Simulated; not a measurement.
# ZnCo3: a scan of the volume, part 2 of 3

Aim, for ZnCo3: follow energy and moments against volume.

DFT PBEsol, scalar-relativistic, plane waves, PAW.

### 7 V/V0 = 1.04, start: ferromagnetic

Contents of input.yaml:

```yaml
crystal:
  lattice:
    - [0.0, 2.8820626217, 2.8820626217]
    - [2.8820626217, 0.0, 2.8820626217]
    - [2.8820626217, 2.8820626217, 0.0]
  atoms:
    - { symbol: Zn, position: [0.0, 0.0, 0.0] }
    - { symbol: Co, position: [0.25, 0.25, 0.25], spin: 3.0 }
    - { symbol: Co, position: [0.75, 0.75, 0.75], spin: 3.0 }
    - { symbol: Co, position: [0.5, 0.5, 0.5], spin: 3.0 }
basis:
  ecutwfc: 420
kpoints:
  mp_grid: { grid: [12, 12, 12] }
hamiltonian:
  xc: pbesol
scf:
  occupations: { method: gaussian, width: 0.1 }
  lower_state_search: "off"
output:
  forces: true
  stress: true
  eigenvalues: true
  populations: true
magnetization:
  spin_polarized: true
```

On the command line:

```sh
dft run input.yaml --threads 1 --pin off --max-ram 2560MiB --backend cpu --events-out ev --progress --plain --runs-dir out
```

What it wrote:

```text
Warning: RAYON_NUM_THREADS=1 ignored (pool sized by the plan → 1); use --threads N
Engine: dft, x86_64-unknown-linux-gnu
Pseudopotentials: kind: paw
Pseudopotential: Zn, paw, valence charge 12, recommended cutoff 420 eV (normal), Zn.paw
Pseudopotential: Co, paw, valence charge 17, recommended cutoff 420 eV (normal), Co.paw
Functional definition: PBEsol
  exchange = pbesol_x
  correlation = pbesol_c
Crystal: 4 atoms, lattice volume = 47.878 Å³
Basis set: ecut = 420 eV, 941 PW (Γ), exchange–correlation on 60×60×60 points (8 copies of the dense FFT grid, shifted against one another)
Bands: 44, of which v1, the nominal top of the filled ones, is band 32 counted from 1 (31 counted from 0)
Symmetry: 48 space group operations
Space group: Fm-3m (ITA 225), of the structure as read, at distance tolerance 3.6e-5 Å
Magnetic group: BNS 225.116 (UNI 1618), of the structure as read, at distance tolerance 3.6e-5 Å
k-points: 72 of 1728
Non-local potential: Zn, projectors of the file, l = 0: 2, l = 1: 2, l = 2: 3, l = 3: 1
Non-local potential: Co, projectors of the file, l = 0: 3, l = 1: 2, l = 2: 3, l = 3: 1
PAW form: soft (Blöchl's): semilocal exchange-correlation on the pseudo side does not see the compensation charge
PAW frozen core: Zn, regenerated for the run's functional, and the local potential with it (the file was generated under x = pbe(κ = 0.804, μ = 0.2195149727645171), c = pbe(β = 0.06672455060314922))
PAW frozen core: Co, regenerated for the run's functional, and the local potential with it (the file was generated under x = pbe(κ = 0.804, μ = 0.2195149727645171), c = pbe(β = 0.06672455060314922))
PAW one-centre angular grid: Zn, 590 points (default); XC on 64 Gauss nodes
PAW one-centre angular grid: Co, 590 points (default); XC on 64 Gauss nodes
Initial density: superposition of atomic densities (chi_scale 0.1, normalization cell)
Starting moments: Σ|m| = 9 μB on 3 of 4 sites
Initial wavefunctions: pseudopotential atomic-orbital guess
Functional: x = pbesol(κ = 0.804, μ = 0.12345679012345678), c = pbesol(β = 0.046)
SCF iter   1: F=—  HF=-18559.557102 eV  |F-HF|=—  |Δ(HF+E_count)|=         —  Δρ=1.23e-1 (↑1.00e-1 ↓1.23e-1)  dr2=4.47e0  dr2_m=4.48e0  M=5.449 μB ∫|m|=5.862 μB  β_m=0.30  ethr=3.10e-3  ⟨swp⟩=6.6  Hψ=22712  notcnv=0  defer=29
preconditioner: auto → Kerker (q_TF=auto, 2.856 Å⁻¹)  [metal: Δε(μ)=0.007 eV  Ē_g=10.647 eV  σ=0.100 eV  W_gap=0.04  n_scr=14 (ndim 8)  ℏωp=33.5 eV  f_vac=0.000  D(μ)=4.78/eV (n_scr^D=58)]
spin=Collinear: Kerker preconditioning applied to the charge; magnetization (m = ρ↑ − ρ↓) channel mixes plain (no charge-response kernel on spin).
SCF iter   2: F=—  HF=-18559.133704 eV  |F-HF|=—  |Δ(HF+E_count)|=   4.23e-1  Δρ=1.18e-1 (↑1.05e-1 ↓1.18e-1)  dr2=4.59e0  dr2_m=4.29e0  M=5.622 μB ∫|m|=6.093 μB  β_m=0.30  ethr=3.10e-3  ⟨swp⟩=2.0  Hψ=11311  notcnv=0  defer=673
SCF iter   3: F=—  HF=-18559.124128 eV  |F-HF|=—  |Δ(HF+E_count)|=   9.58e-3  Δρ=1.41e-1 (↑1.03e-1 ↓1.41e-1)  dr2=5.15e0  dr2_m=5.27e0  M=5.526 μB ∫|m|=6.113 μB  β_m=0.30  ethr=3.10e-3  ⟨swp⟩=2.1  Hψ=8542  notcnv=0  defer=672
SCF iter   4: F=—  HF=-18558.839250 eV  |F-HF|=—  |Δ(HF+E_count)|=   2.85e-1  Δρ=9.85e-2 (↑9.85e-2 ↓9.80e-2)  dr2=4.83e-1  dr2_m=4.14e0  M=5.593 μB ∫|m|=6.202 μB  β_m=0.30  ethr=3.10e-3  ⟨swp⟩=2.0  Hψ=6868  notcnv=0  defer=668
Mixer restart at iter 4: flushing history
spin-set hold released at iteration 4 (the charge has settled, or the pull on large starting moments outlasts its swing): the magnetisation degrees of freedom join the quasi-Newton model from the next iteration; the mixer history was flushed
SCF iter   5: F=—  HF=-18559.115447 eV  |F-HF|=—  |Δ(HF+E_count)|=   2.76e-1  Δρ=8.83e-2 (↑7.79e-2 ↓8.83e-2)  dr2=1.15e0  dr2_m=2.76e0  M=5.358 μB ∫|m|=5.980 μB  β_m=0.65  ethr=7.66e-4  ⟨swp⟩=2.0  Hψ=8544  notcnv=0  defer=668
SCF iter   6: F=—  HF=-18560.151302 eV  |F-HF|=—  |Δ(HF+E_count)|=    1.04e0  Δρ=1.83e-1 (↑5.55e-2 ↓1.83e-1)  dr2=1.74e1  dr2_m=3.07e0  M=5.072 μB ∫|m|=5.673 μB  β_m=0.29  ethr=7.66e-4  ⟨swp⟩=3.0  Hψ=12030  notcnv=0  defer=669  recentre
SCF iter   7: F=—  HF=-18559.364694 eV  |F-HF|=—  |Δ(HF+E_count)|=   7.87e-1  Δρ=4.34e-2 (↑4.34e-2 ↓3.57e-2)  dr2=7.50e-2  dr2_m=6.70e-1  M=5.082 μB ∫|m|=5.671 μB  β_m=0.43  ethr=7.66e-4  ⟨swp⟩=2.8  Hψ=13479  notcnv=0  defer=689
SCF iter   8: F=—  HF=-18559.455707 eV  |F-HF|=—  |Δ(HF+E_count)|=   9.10e-2  Δρ=1.70e-2 (↑5.62e-3 ↓1.70e-2)  dr2=6.39e-2  dr2_m=5.11e-2  M=4.647 μB ∫|m|=5.209 μB  β_m=0.71  ethr=1.19e-4  ⟨swp⟩=2.0  Hψ=9569  notcnv=0  defer=689
SCF iter   9: F=—  HF=-18559.464348 eV  |F-HF|=—  |Δ(HF+E_count)|=   8.64e-3  Δρ=2.25e-2 (↑2.31e-3 ↓2.25e-2)  dr2=1.97e-1  dr2_m=5.60e-2  M=4.670 μB ∫|m|=5.197 μB  β_m=0.86  ethr=1.01e-4  ⟨swp⟩=1.1  Hψ=7538  notcnv=0  defer=656
SCF iter  10: F=—  HF=-18559.459695 eV  |F-HF|=—  |Δ(HF+E_count)|=   4.65e-3  Δρ=5.81e-3 (↑9.61e-4 ↓5.81e-3)  dr2=1.41e-2  dr2_m=3.73e-3  M=4.657 μB ∫|m|=5.168 μB  β_m=0.74  ethr=1.01e-4  ⟨swp⟩=2.1  Hψ=7073  notcnv=0  defer=656
SCF iter  11: F=—  HF=-18559.458955 eV  |F-HF|=—  |Δ(HF+E_count)|=   7.41e-4  Δρ=2.19e-3 (↑5.31e-4 ↓2.19e-3)  dr2=1.67e-3  dr2_m=7.15e-4  M=4.648 μB ∫|m|=5.161 μB  β_m=0.65  ethr=2.24e-5  ⟨swp⟩=2.0  Hψ=6416  notcnv=0  defer=656
SCF iter  12: F=—  HF=-18559.458828 eV  |F-HF|=—  |Δ(HF+E_count)|=   1.27e-4  Δρ=2.82e-4 (↑2.46e-4 ↓2.82e-4)  dr2=2.88e-5  dr2_m=1.67e-5  M=4.643 μB ∫|m|=5.155 μB  β_m=0.83  ethr=2.65e-6  ⟨swp⟩=2.0  Hψ=6411  notcnv=0  defer=656
SCF iter  13: F=—  HF=-18559.458844 eV  |F-HF|=—  |Δ(HF+E_count)|=   1.58e-5  Δρ=2.72e-4 (↑1.03e-4 ↓2.72e-4)  dr2=4.37e-5  dr2_m=3.69e-6  M=4.639 μB ∫|m|=5.153 μB  β_m=0.75  ethr=4.57e-8  ⟨swp⟩=2.0  Hψ=10064  notcnv=0  defer=656
SCF iter  14: F=—  HF=-18559.458844 eV  |F-HF|=—  |Δ(HF+E_count)|=   5.40e-8  Δρ=3.41e-4 (↑1.48e-4 ↓3.41e-4)  dr2=6.73e-5  dr2_m=8.16e-6  M=4.640 μB ∫|m|=5.153 μB  β_m=0.50  ethr=4.57e-8  ⟨swp⟩=2.6  Hψ=10449  notcnv=0  defer=656
SCF iter  15: F=—  HF=-18559.458838 eV  |F-HF|=—  |Δ(HF+E_count)|=   5.36e-6  Δρ=7.87e-5 (↑1.44e-5 ↓7.87e-5)  dr2=3.32e-6  dr2_m=5.23e-7  M=4.640 μB ∫|m|=5.153 μB  β_m=0.73  ethr=4.57e-8  ⟨swp⟩=2.0  Hψ=7082  notcnv=0  defer=656
SCF iter  16: F=—  HF=-18559.458838 eV  |F-HF|=—  |Δ(HF+E_count)|=   1.74e-8  Δρ=3.20e-5 (↑5.57e-6 ↓3.20e-5)  dr2=4.45e-7  dr2_m=1.02e-7  M=4.640 μB ∫|m|=5.153 μB  β_m=0.87  ethr=5.26e-9  ⟨swp⟩=1.0  Hψ=5691  notcnv=0  defer=656
SCF iter  17: F=—  HF=-18559.458838 eV  |F-HF|=—  |Δ(HF+E_count)|=   4.62e-9  Δρ=1.94e-5 (↑2.88e-6 ↓1.94e-5)  dr2=1.76e-7  dr2_m=3.38e-8  M=4.640 μB ∫|m|=5.153 μB  β_m=0.93  ethr=7.07e-10  ⟨swp⟩=1.0  Hψ=5665  notcnv=0  defer=656
SCF iter  18: F=-18559.458838 eV  HF=-18559.458838 eV  |F-HF|=3.86e-10  |Δ(HF+E_count)|=   7.14e-9  Δρ=7.06e-7 (↑4.20e-7 ↓7.06e-7)  dr2=3.10e-10  dr2_m=1.76e-11  M=4.640 μB ∫|m|=5.153 μB  ethr=1.59e-10  ⟨swp⟩=8.7  Hψ=25582  notcnv=0
SCF 1 converged in 18 iterations: F = -18559.458838 eV  dr2 = 3.10e-10
SCF converged after 18 iterations
Magnetization: 4.6399 μB (33.8200 up, 29.1800 down)
Absolute magnetization: 5.1561 μB (∫|ρ↑−ρ↓|, with the PAW one-centre terms)
Spin contamination: 0.0962 ħ² per cell (⟨S²⟩ above its minimum at these occupations)
Per-site moments (μB) at R_I (Å): [(-0.035219950838228986, 1.0295750213470343), (1.4726134513295566, 1.0295750213470343), (1.4726134513295572, 1.0295750213470343), (1.927074073500491, 1.0295750213470343)]
Free energy (F): -18559.458838 eV
Harris-Foulkes:  -18559.458838 eV  (|F-HF|=3.86e-10)
Internal energy: -18559.435654 eV  (E = F + TS)
E sigma→0 (E₀):  -18559.447246 eV
Entropy (-TS):   -0.023184 eV (-5.796 meV/atom)
Fermi energy:    15.928636 eV
--- Per-component energies (eV) ---
  E_band       = -755.113809
  E_kinetic    = 1486.410889
  E_local      = -10451.384858  (includes V_loc(G=0)·N_el)
  E_nonlocal   = 1983.816182
  E_hartree    = 4371.259909
  E_xc         = -607.225664
  E_vxc        = -663.678282  (∫ρ·V_xc dr)
  E_paw        = -6236.434064  (= ΣΔE_a)
  E_vpaw       = -1852.795760  (= ΣTr[D̂ρ^β])
  E_aug_tail   = -0.000148  (compensation charges beyond the density's cutoff)
  E_ewald      = -9107.240513
  E_core_change = 1.362613  (= ΣΔE_core)
  E_smearing   = -0.023184  (= −TS)
  E_closure    = -0.000000  (closes the sum)
  Σ components = -18559.458838   (vs F -18559.458838, Δ=0.00e0)
--- Forces (eV/Å), atoms counted from 1 ---
  atom   1  Zn    -0.00000000     0.00000000     0.00000000
  atom   2  Co     0.00000000    -0.00000000    -0.00000000
  atom   3  Co     0.00000000    -0.00000000     0.00000000
  atom   4  Co     0.00000000    -0.00000000    -0.00000000
  max |Σ_I F_I| component: 3.24e-17 eV/Å
--- Stress (GPa, compression-positive) ---
      -14.341755       0.000000       0.000000
       -0.000000     -14.341755       0.000000
        0.000000       0.000000     -14.341755
  P = ⅓ Tr σ = -14.3418 GPa (-143.418 kbar)
--- Band table (eV; the first three rows and the last of 144) ---
  k-point 0 ↑: bands = ["-80.4162", "-79.4891", "-79.4825", "-43.8000", "-43.8000", "-43.8000", "-42.9134", "-42.9134", "-42.9134", "-42.8812", "-42.8812", "-42.8812", "6.4579", "8.9075", "8.9075", "8.9415", "8.9415", "8.9415", "12.1954", "12.1954", "12.4640", "12.4640", "12.4640", "12.6751", "12.6751", "12.6751", "14.1303", "14.1303", "14.7753", "14.7753", "14.8392", "14.8392", "14.8392", "22.3756", "22.3756", "22.3756", "22.3787", "22.3787", "22.3787", "22.5064", "24.2251", "24.2251", "24.2251", "24.9073"]
  k-point 1 ↑: bands = ["-80.4161", "-79.4890", "-79.4826", "-43.8001", "-43.8001", "-43.8000", "-42.9128", "-42.9128", "-42.9125", "-42.8823", "-42.8817", "-42.8817", "6.5582", "8.9174", "8.9174", "8.9374", "8.9455", "8.9455", "12.1223", "12.1223", "12.4048", "12.5570", "12.5570", "12.6861", "12.6861", "12.7018", "14.1244", "14.1244", "14.7155", "14.7155", "14.7443", "14.8556", "14.8556", "20.5920", "21.7073", "21.7073", "22.3917", "23.0738", "23.0738", "23.6904", "24.1263", "24.1263", "24.4085", "25.6225"]
  k-point 2 ↑: bands = ["-80.4160", "-79.4888", "-79.4829", "-43.8004", "-43.8004", "-43.7999", "-42.9111", "-42.9111", "-42.9100", "-42.8851", "-42.8831", "-42.8831", "6.8548", "8.9293", "8.9369", "8.9369", "8.9644", "8.9644", "12.0268", "12.0268", "12.2764", "12.5873", "12.5873", "12.7018", "12.8394", "12.8394", "14.1090", "14.1090", "14.5041", "14.5975", "14.5975", "14.8487", "14.8487", "18.8869", "21.1906", "21.1906", "22.2428", "23.0725", "23.0725", "23.8764", "24.5806", "24.5806", "25.0791", "27.6058"]
  k-point 71 ↓: bands = ["-78.1052", "-77.7464", "-77.7464", "-41.5648", "-41.5529", "-41.5529", "-41.2208", "-41.1969", "-41.1888", "-41.1888", "-41.1806", "-41.1806", "8.8539", "8.8775", "8.8775", "9.0678", "9.1104", "10.5392", "11.9662", "11.9662", "12.6925", "14.0632", "14.0665", "14.1396", "14.1396", "15.0499", "15.0499", "15.3291", "15.7638", "16.0704", "16.1810", "16.1810", "16.2643", "16.6467", "17.0274", "17.0274", "24.0526", "24.6859", "24.8934", "24.8934", "31.1230", "31.1230", "31.6117", "32.2387"]
--- Löwdin populations: 4 sites ---
  site symbol       q [e]    m [muB]
     0     Zn     11.1082    -0.0035
     1     Co     16.9672     1.4769
     2     Co     16.9672     1.4769
     3     Co     16.7977     1.9171
  spilling = 0.018408 (of n_electrons = 63.000000)
```

It took 13 s on 1 thread of Intel Xeon 6975P-C (Granite Rapids), shared host; peak memory 0.6 GiB.

Result: -4639.8618 eV/atom at zero smearing, pressure -14.34 GPa and no gap on the mesh. Site moments in spheres: Co +1.47 (×2), Co +1.93 μB; cell moment 4.64 μB.

### 8 V/V0 = 1.1, start: ferromagnetic

Changes to input.yaml since step 7:

```diff
@@ -2,5 +2,5 @@
   lattice:
-    - [0.0, 2.8820626217, 2.8820626217]
-    - [2.8820626217, 0.0, 2.8820626217]
-    - [2.8820626217, 2.8820626217, 0.0]
+    - [0.0, 2.9364539526, 2.9364539526]
+    - [2.9364539526, 0.0, 2.9364539526]
+    - [2.9364539526, 2.9364539526, 0.0]
   atoms:
```

On the command line:

```sh
dft run input.yaml --threads 1 --pin off --max-ram 2560MiB --backend cpu --events-out ev --progress --plain --runs-dir out
```

What it wrote (excerpt; [...] marks lines left out):

```text
[...]
SCF converged after 17 iterations
Magnetization: 4.8449 μB (33.9225 up, 29.0775 down)
Absolute magnetization: 5.3900 μB (∫|ρ↑−ρ↓|, with the PAW one-centre terms)
Spin contamination: 0.1081 ħ² per cell (⟨S²⟩ above its minimum at these occupations)
[...]
      -20.503696      -0.000000       0.000000
       -0.000000     -20.503696      -0.000000
        0.000000      -0.000000     -20.503696
  P = ⅓ Tr σ = -20.5037 GPa (-205.037 kbar)
--- Band table (eV; the first three rows and the last of 144) ---
[...]
--- Löwdin populations: 4 sites ---
  site symbol       q [e]    m [muB]
     0     Zn     11.1258    -0.0042
     1     Co     16.9536     1.5636
     2     Co     16.9536     1.5636
     3     Co     16.7907     1.9594
  spilling = 0.018672 (of n_electrons = 63.000000)
```

Run time: 13 s. Hardware: 1 thread of Intel Xeon 6975P-C (Granite Rapids), shared host; peak memory 0.59 GiB.

This run gives -4639.7857 eV/atom at zero smearing, pressure -20.50 GPa and no gap on the mesh. Site moments in spheres: Co +1.56 (×2), Co +1.97 μB; cell moment 4.84 μB.

(Continued in part 3 of 3.)
